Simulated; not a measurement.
# K on Pt (111), part 2 of 4

Aim: for Pt, compare the adsorption sites of K.

DFT PBE, scalar-relativistic, plane waves, PAW. The steps go on from the part before.

**3. K put at a hollow (nearest Pt) site**

Input file input.yaml:

```yaml
crystal:
  lattice:
    - [4.8623767095, 0.0, 0.0]
    - [-2.4311883548, 4.2109417532, 0.0]
    - [0.0, 0.0, 25.876439088]
  atoms:
    - { symbol: Pt, position: [0.0, 0.3333333333, 0.3284841462] }
    - { symbol: Pt, position: [0.3333333333, 0.0, 0.3284841462] }
    - { symbol: Pt, position: [0.6666666667, 0.6666666667, 0.3284841462] }
    - { symbol: Pt, position: [0.3333333333, 0.3333333333, 0.4170645863] }
    - { symbol: Pt, position: [0.6666666667, 0.0, 0.4170645863] }
    - { symbol: Pt, position: [0.0, 0.6666666667, 0.4170645863] }
    - { symbol: Pt, position: [0.6666666667, 0.3333333333, 0.5048500487] }
    - { symbol: Pt, position: [0.0, 0.0, 0.5048500487] }
    - { symbol: Pt, position: [0.3333333333, 0.6666666667, 0.5048500487] }
    - { symbol: Pt, position: [0.0, 0.3333333333, 0.5940235204] }
    - { symbol: Pt, position: [0.3333333333, 0.0, 0.5940235204] }
    - { symbol: Pt, position: [0.6666666667, 0.6666666667, 0.5940235204] }
    - { symbol: K, position: [0.3333333333, 0.3333333333, 0.7091861975] }
basis:
  ecutwfc: 420
kpoints:
  mp_grid: { grid: [6, 6, 1] }
hamiltonian:
  xc: pbe
scf:
  occupations: { method: gaussian, width: 0.1 }
output:
  forces: true
  eigenvalues: true
  write_density: true
  write_potential: true
  elf: true
  volumetric_format: npy
relax:
  adjacent_minimum: "off"
  f_tol: 0.03
  max_steps: 70
  constraints: [{ sites: [0, 1, 2, 3, 4, 5] }]
efield:
  axis: 3
  dipole_correction: true
```

Started as:

```sh
$ dft run input.yaml --threads 4 --pin off --max-ram 10240MiB --backend cpu --events-out ev --progress --plain --runs-dir out
```

Log:

```text
Warning: RAYON_NUM_THREADS=4 ignored (pool sized by the plan → 4); use --threads N
Engine: dft, aarch64-unknown-linux-gnu
Pseudopotentials: kind: paw
Pseudopotential: Pt, paw, valence charge 18, recommended cutoff 420 eV (normal), Pt.paw
Pseudopotential: K, paw, valence charge 9, recommended cutoff 420 eV (normal), K.paw
Functional definition: PBE
  parameter kappa = 0.804
  parameter beta = 0.06672455060314922
  exchange = pbe_x(kappa = kappa, mu = beta*pi^2/3)
  correlation = pbe_c(beta = beta)
Crystal: 13 atoms, lattice volume = 529.825 Å³
Basis set: ecut = 420 eV, 10317 PW (Γ), exchange–correlation on 72×72×360 points (8 copies of the dense FFT grid, shifted against one another)
Bands: 135, of which v1, the nominal top of the filled ones, is band 113 counted from 1 (112 counted from 0)
Symmetry: 6 space group operations
Space group: P31m (ITA 157), of the structure as read, at distance tolerance 8.1e-5 Å
k-points: 7 of 36 (time reversal used)
Non-local potential: Pt, projectors of the file, l = 0: 3, l = 1: 2, l = 2: 2, l = 3: 1
Non-local potential: K, projectors of the file, l = 0: 3, l = 1: 2, l = 2: 2
PAW form: soft (Blöchl's): semilocal exchange-correlation on the pseudo side does not see the compensation charge
PAW one-centre angular grid: Pt, 590 points (default); XC on 64 Gauss nodes
PAW one-centre angular grid: K, 110 points (default); XC on 64 Gauss nodes
Initial density: superposition of atomic densities (neutral atoms: chi_scale 0, normalization atom), corrected by the library's trained network
Initial wavefunctions: pseudopotential atomic-orbital guess
Functional: x = pbe(κ = 0.804, μ = 0.2195149727645171), c = pbe(β = 0.06672455060314922)
SCF iter   1: F=—  HF=-151811.606998 eV  |F-HF|=—  |Δ(HF+E_count)|=         —  Δρ=7.16e-3  dr2=2.11e0  ethr=1.77e-3  p=0.345 e·Å  D=1.18e-1 V/Å  ΔV_dip=-3.04 eV  dr2_dipole=1.56e-1  V_vac-E_F(+/−)=2.18/5.22 eV  ⟨swp⟩=7.4  Hψ=3970  notcnv=0  defer=29
efield: sawtooth ramp at fractional position 0.9688 (placed from the atoms, in the widest stretch of the axis that holds none; the zero of the levels goes with the place), width 0.1000; the density the first Hamiltonian is built on has a dipole p = 0.345 e·Å; the dipole correction subtracts the counter field D = 1.18e-1 V/Å, which shifts the + side's vacuum level by -3.04 eV against the − side's; the planar-averaged density in the ramp window peaks in size at 6.0e-5 e/Å³
preconditioner: auto → LDOS  [metal: Δε(μ)=0.029 eV  Ē_g=6.757 eV  σ=0.100 eV  W_gap=0.16  n_scr=108 (ndim 8)  ℏωp=18.2 eV  f_vac=0.554  D(μ)=25.68/eV (n_scr^D=216)  β→1.0]
SCF iter   2: F=—  HF=-151811.580955 eV  |F-HF|=—  |Δ(HF+E_count)|=   2.60e-2  Δρ=4.23e-3  dr2=3.15e-1  ethr=9.37e-4  p=0.389 e·Å  D=1.33e-1 V/Å  ΔV_dip=-3.44 eV  dr2_dipole=3.36e-2  V_vac-E_F(+/−)=2.28/5.72 eV  ⟨swp⟩=2.0  Hψ=1122  notcnv=0  defer=78
SCF iter   3: F=—  HF=-151811.576534 eV  |F-HF|=—  |Δ(HF+E_count)|=   4.42e-3  Δρ=2.14e-3  dr2=1.85e-1  ethr=1.40e-4  p=0.378 e·Å  D=1.29e-1 V/Å  ΔV_dip=-3.34 eV  dr2_dipole=6.76e-3  V_vac-E_F(+/−)=2.27/5.61 eV  ⟨swp⟩=2.0  Hψ=1278  notcnv=0  defer=78
SCF iter   4: F=—  HF=-151811.566243 eV  |F-HF|=—  |Δ(HF+E_count)|=   1.03e-2  Δρ=8.49e-4  dr2=9.91e-3  ethr=8.20e-5  p=0.390 e·Å  D=1.33e-1 V/Å  ΔV_dip=-3.45 eV  dr2_dipole=1.89e-5  V_vac-E_F(+/−)=2.29/5.74 eV  ⟨swp⟩=2.0  Hψ=1155  notcnv=0  defer=78
SCF iter   5: F=—  HF=-151811.565144 eV  |F-HF|=—  |Δ(HF+E_count)|=   1.10e-3  Δρ=3.60e-4  dr2=3.15e-3  ethr=4.40e-6  p=0.386 e·Å  D=1.32e-1 V/Å  ΔV_dip=-3.41 eV  dr2_dipole=4.86e-5  V_vac-E_F(+/−)=2.29/5.70 eV  ⟨swp⟩=2.3  Hψ=1367  notcnv=0  defer=68
SCF iter   6: F=—  HF=-151811.565087 eV  |F-HF|=—  |Δ(HF+E_count)|=   5.65e-5  Δρ=1.47e-4  dr2=1.07e-3  ethr=1.40e-6  p=0.385 e·Å  D=1.32e-1 V/Å  ΔV_dip=-3.41 eV  dr2_dipole=7.81e-5  V_vac-E_F(+/−)=2.28/5.69 eV  ⟨swp⟩=1.1  Hψ=939  notcnv=0  defer=62
SCF iter   7: F=—  HF=-151811.565070 eV  |F-HF|=—  |Δ(HF+E_count)|=   1.74e-5  Δρ=6.22e-5  dr2=1.91e-4  ethr=4.76e-7  p=0.385 e·Å  D=1.31e-1 V/Å  ΔV_dip=-3.40 eV  dr2_dipole=4.87e-5  V_vac-E_F(+/−)=2.28/5.68 eV  ⟨swp⟩=1.4  Hψ=858  notcnv=0  defer=62
SCF iter   8: F=-151811.565056 eV  HF=-151811.565074 eV  |F-HF|=1.84e-5  |Δ(HF+E_count)|=   4.63e-6  Δρ=2.31e-5  dr2=1.66e-5  ethr=1.00e-8  p=0.385 e·Å  D=1.31e-1 V/Å  ΔV_dip=-3.40 eV  dr2_dipole=3.41e-6  V_vac-E_F(+/−)=2.28/5.69 eV  ⟨swp⟩=21.6  Hψ=9913  notcnv=0
WARN: efield: at this solve's end the planar-averaged density reaches 4.31e-5 e/Å³ inside the ramp window [0.9302, 0.1075] (bound 1e-5 e/Å³); the window's nearer edge stands 5.72 Å from this solve's nearest atom along the axis. Its work functions, free energy, forces, stress, dipole, levels and responses can be off, and this figure does not tell by how much. A short vacuum, a low `basis.ecutwfc` or `basis.ecutrho_ratio` and negative occupations (`scf.occupations.method`) can put density there. See the manual's quickstart, § The vacuum guard
SCF 1 converged in 8 iterations: F = -151811.565056 eV  dr2 = 1.66e-5
relax step   1: F+E_penalty+E_count = -151811.56505587 eV  Δ(F+E_penalty+E_count) = +0.000e0 eV  max|allowed force component| = 4.708e-1 eV/Å  Δτ_max = 0.0000 Å  (8 SCF iters, dr2 threshold 2.25e-5 eV, accepted)
[... 14 lines left out ...]
relax step   2: F+E_penalty+E_count = -151811.60144083 eV  Δ(F+E_penalty+E_count) = -3.638e-2 eV  max|allowed force component| = 3.692e-1 eV/Å  Δτ_max = 0.0577 Å  (7 SCF iters, dr2 threshold 1.39e-5 eV, accepted)
[... 13 lines left out ...]
relax step   3: F+E_penalty+E_count = -151811.63630023 eV  Δ(F+E_penalty+E_count) = -3.486e-2 eV  max|allowed force component| = 4.783e-2 eV/Å  Δτ_max = 0.1949 Å  (9 SCF iters, dr2 threshold 8.52e-6 eV, accepted)
[... 13 lines left out ...]
relax step   4: F+E_penalty+E_count = -151811.63739073 eV  Δ(F+E_penalty+E_count) = -1.091e-3 eV  max|allowed force component| = 1.214e-2 eV/Å  Δτ_max = 0.0117 Å  (9 SCF iters, accepted)
WARN: The output density's exchange-correlation potential varies sharply where the density is thin. Do not read a vacuum level from v_tot or v_xc, or from such a field of the output density. On a cell that repeats whose density bears no net charge and no dipole along the vacuum's axis use v_es (v_loc + v_h of the components); under efield.dipole_correction with no amplitude use v_es + v_field, which holds any external_charges[].barrier, or the levels of the report's work_function block, which leave it out; under a non-zero efield.amplitude the vacuum is tilted and has no level; on a cell that repeats and bears such a dipole with no correction it is tilted too, and efield.dipole_correction with no amplitude gives each side of its ramp a level where efield: is served; in a cell that repeats whose density bears a net charge (total_charge, or a fill off its count) it is curved and has none; of a slab under crystal.periodic whose density bears no net charge use v_es, which has a level on each side, short of where the two are joined; of another it falls or rises all the way out and has none; of a slab beside external_charges read slab_vacuum_level instead, which it has where they leave it neutral. The grid or the basis barely resolves most such structure, and the values can differ between equally converged runs; as a rule a tighter scf.convergence.dr2_threshold does not remove it. Where the density itself ripples (under the LDA too) a higher basis.ecutwfc lessens it. The files hold the spikes' plane waves up to the density's cutoff. Files: v_tot_of_output_density and the like, and their columns of v_z.tsv (output.write_potential); v_xc_of_output_density and the like, and their columns of v_comp_z.tsv (output.write_potential_components). Measured: with its Gaussian average of σ = 0.25 Å subtracted twice, the exchange-correlation potential is over 0.1 eV at 255 of the grid points where the equally averaged density (valence and model cores) is under 1e-3 e/Å³, and 0.572 eV at the most among them, at an averaged density of 7.3e-8 e/Å³. The input density's (outcome.potential() and, of a run that writes arrays, v_tot and v_xc) is over 0.1 eV, so measured, at 3 points of its own thin density, 0.101 eV at the most. See output.write_potential in the manual, Limitations
SCF converged after 9 iterations
Free energy (F): -151811.637391 eV
Harris-Foulkes:  -151811.637391 eV  (|F-HF|=5.60e-8)
Internal energy: -151811.502873 eV  (E = F + TS)
E sigma→0 (E₀):  -151811.570132 eV
Entropy (-TS):   -0.134518 eV (-10.348 meV/atom)
Fermi energy:    6.045314 eV
Dipole field:    D = 0.142129 V/Å  (p = 0.416153 e·Å, saw-weighted, corrected)
Work function:   Φ+ = 1.9997 eV   Φ− = 5.6785 eV
Levels:          The Fermi level and band energies are counted from a zero that moves with the ramp; work functions are not
Vacuum region:   at the solve's end the planar-averaged density reaches 3.40e-5 e/Å³ inside the ramp window [0.9302, 0.1075] (bound 1e-5 e/Å³)
--- Per-component energies (eV) ---
  E_band       = -5287.537018
  E_kinetic    = 7887.497542
  E_local      = -396540.823443  (includes V_loc(G=0)·N_el)
  E_nonlocal   = 2413.516181
  E_hartree    = 194094.013807
  E_xc         = -3266.290442
  E_vxc        = -3784.741640  (∫ρ·V_xc dr)
  E_paw        = -114229.510484  (= ΣΔE_a)
  E_vpaw       = -3490.496469  (= ΣTr[D̂ρ^β])
  E_aug_tail   = 0.002444  (compensation charges beyond the density's cutoff)
  E_efield     = 0.029574  (sawtooth field / dipole correction)
  E_vefield    = 39.556645  (∫n·V_field dr)
  E_ewald      = 157830.061947
  E_smearing   = -0.134518  (= −TS)
  E_closure    = 0.000000  (closes the sum)
  Σ components = -151811.637391   (vs F -151811.637391, Δ=0.00e0)
--- Forces (eV/Å), atoms counted from 1 ---
  atom   1  Pt     0.00619321     0.00000000    -0.09168134
  atom   2  Pt    -0.00309660     0.00536348    -0.09168134
  atom   3  Pt    -0.00309660    -0.00536348    -0.09168134
  atom   4  Pt     0.00000000     0.00000000     0.04786865
  atom   5  Pt     0.00000000     0.00000000     0.10643731
  atom   6  Pt     0.00000000     0.00000000     0.10643731
  atom   7  Pt    -0.00069105    -0.00000000     0.00858544
  atom   8  Pt     0.00034553     0.00059847     0.00858544
  atom   9  Pt     0.00034553    -0.00059847     0.00858544
  atom  10  Pt     0.00112034     0.00000000     0.00018904
  atom  11  Pt    -0.00056017     0.00097024     0.00018904
  atom  12  Pt    -0.00056017    -0.00097024     0.00018904
  atom  13  K     -0.00000000    -0.00000000    -0.01214034
  max |Σ_I F_I| component: 1.18e-4 eV/Å
--- Band table (eV; the first three rows and the last of 7) ---
  k-point 0: bands = ["-92.3021", "-92.2811", "-92.2763", "-92.2638", "-92.2444", "-92.2444", "-91.8741", "-91.8550", "-91.8532", "-91.8532", "-91.8342", "-91.8342", "-46.6322", "-46.6103", "-46.6103", "-46.6064", "-46.6064", "-46.5991", "-46.5916", "-46.5396", "-46.5396", "-46.4685", "-46.4626", "-46.4327", "-46.4327", "-46.4187", "-46.3705", "-46.3705", "-46.3281", "-46.3281", "-46.2662", "-46.2441", "-46.2441", "-46.2438", "-46.2312", "-46.2312", "-46.2219", "-46.2211", "-46.0363", "-46.0363", "-46.0136", "-46.0136", "-45.8709", "-45.8549", "-45.8365", "-45.8365", "-45.8228", "-45.8228", "-25.2910", "-8.8105", "-8.7903", "-8.7903", "-3.2079", "-1.9249", "-0.8319", "-0.7162", "0.8775", "0.8951", "0.8960", "0.8960", "0.9522", "0.9522", "1.4837", "1.4837", "1.5206", "1.5582", "1.7336", "1.7336", "1.8275", "1.8275", "2.4267", "2.5299", "2.5443", "2.5443", "2.5452", "2.5539", "2.5880", "2.5880", "2.7015", "2.7015", "3.0652", "3.0652", "3.0805", "3.1237", "3.1237", "3.1338", "3.1682", "3.1682", "3.2247", "3.2247", "3.2522", "3.2766", "3.2774", "4.1489", "4.1489", "4.4028", "4.4292", "4.5102", "4.5102", "4.5563", "4.5563", "4.8372", "4.8831", "4.8831", "5.2985", "5.2985", "5.5414", "5.5414", "5.7104", "5.7104", "5.7786", "5.7786", "5.7957", "5.7960", "6.0155", "6.0155", "6.0422", "6.6010", "8.0133", "9.3036", "10.4329", "10.4329", "10.6826", "10.6826", "10.7195", "10.8327", "10.9148", "10.9845", "10.9845", "11.4502", "11.4502", "11.6221", "12.1207", "12.1207", "12.5307"]
[... 3 lines left out ...]
--- Relaxed structure (4 steps of the walk, 4 accepted, 0 SCFs on fresh bases) ---
  F+E_penalty+E_count = -151811.63739073 eV   max|allowed force component| = 1.214e-2 eV/Å
  atoms:
    - { symbol: Pt, position: [0.0, 0.3333333333333333, 0.32848414620000005] }
    - { symbol: Pt, position: [0.33333333333333337, 9.963539964843646e-18, 0.32848414620000005] }
    - { symbol: Pt, position: [0.6666666666666667, 0.6666666666666666, 0.32848414620000005] }
    - { symbol: Pt, position: [0.3333333333333333, 0.33333333333333326, 0.41706458630000004] }
    - { symbol: Pt, position: [0.6666666666666669, -8.540177112376928e-18, 0.41706458630000004] }
    - { symbol: Pt, position: [0.0, 0.6666666666666667, 0.41706458630000004] }
    - { symbol: Pt, position: [0.6657807098223882, 0.3333333333333333, 0.5052591297312311] }
    - { symbol: Pt, position: [0.0008859568442786127, 0.0008859568442786125, 0.5052591297312311] }
    - { symbol: Pt, position: [0.3333333333333333, 0.6657807098223882, 0.5052591297312311] }
    - { symbol: Pt, position: [-0.0028581599366687416, 0.33333333333333337, 0.5953271127340817] }
    - { symbol: Pt, position: [0.3333333333333333, -0.002858159936668741, 0.5953271127340817] }
    - { symbol: Pt, position: [0.6695248266033356, 0.6695248266033353, 0.5953271127340817] }
    - { symbol: K, position: [0.3333333333333333, 0.33333333333333326, 0.7007939941559467] }
```

It took 52 s on 4 threads of Arm Neoverse V2, shared host; peak memory 1.7 GiB.

Step by step:

| step | E - E(step 1) (eV/cell) | largest force component (eV/Å) |
| --- | --- | --- |
| 1 | 0.0000 | 0.4708 |
| 2 | -0.0364 | 0.3692 |
| 3 | -0.0712 | 0.0478 |
| 4 | -0.0723 | 0.0121 |

Step 1 is the start.

From the log: work function 2.00 eV (top face), 5.68 eV (bottom face); dipole along +c 0.416 e·Å per cell.

Density in a lattice plane of the grid's cell (edges 4.86 and 25.88 Å, at 0.333 of the third edge), which holds Pt and K.

Ten even steps from '0' (0.00 e/Å³) to '9' (11.50 e/Å³):
```
000000
000000
000000
000000
000000
003100
000000
910001
000000
000191
001000
016100
500000
200000
000000
000000
000000
000000
000000
000000
```
Columns run along the first of these edges and rows up along the second, over one cell in 6 and 20 even steps from the bottom left corner. Atoms in the plane (fractional): Pt at (1.00, 0.33), Pt at (0.33, 0.42), Pt at (0.67, 0.51), Pt at (1.00, 0.60), K at (0.33, 0.70).

ELF in the same plane.

Ten even steps from '0' (0.00) to '9' (0.84):
```
000000
000000
222222
310134
015101
096900
310013
743335
321222
232575
134322
247422
732224
632333
100000
000000
000000
000000
000000
000000
```
Columns run along the first of these edges and rows up along the second, over one cell in 6 and 20 even steps from the bottom left corner. Atoms in the plane (fractional): Pt at (1.00, 0.33), Pt at (0.33, 0.42), Pt at (0.67, 0.51), Pt at (1.00, 0.60), K at (0.33, 0.70).

Both are smooth fields of the valence electrons: close to the nuclei they are not physical.

(Part 2 of 4 ends here.)
